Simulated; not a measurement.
BIr, 2 atoms in the cell. The structure is hexagonal, space group P-6m2 (No. 187). The conventional cell has a = 3.042 Å, b = 3.042 Å, c = 2.703 Å, α = 90.00°, β = 90.00°, γ = 120.00°. Ir (site symmetry -6m2) has 6 B at 2.22 Å as nearest neighbours. Around B (site symmetry -6m2) lie 6 Ir at 2.22 Å. The cell comes from a database or a generator and needn't be the stable form of this composition.

```yaml
Program: an electronic-structure code
Task: elastic constants
Functional: PBEsol
Potentials_or_basis: all-electron LAPW, scalar-relativistic
Cutoff: 317 eV (chosen from the basis error)
Basis_error_allowed: 0.001 eV/atom
k_mesh: 8 × 8 × 8
Occupations: fermi-dirac, width 0.05 eV
Spin: no spin polarisation
```

Potentials or basis: all-electron LAPW, scalar-relativistic.

Run with:

```sh
$ dft run input.yaml --threads 1 --pin off --max-ram 3072MiB --backend cpu --events-out ev --progress --plain --runs-dir out
```

Hardware: 1 thread of Arm Neoverse V1 (shared host).

How long does it take, and how much memory?

Run time: 4 min on 1 thread of Arm Neoverse V1 (shared host), peak memory 0.51 GiB. Counts: scf iterations 58, plane waves 277, k points 50, bands 32.
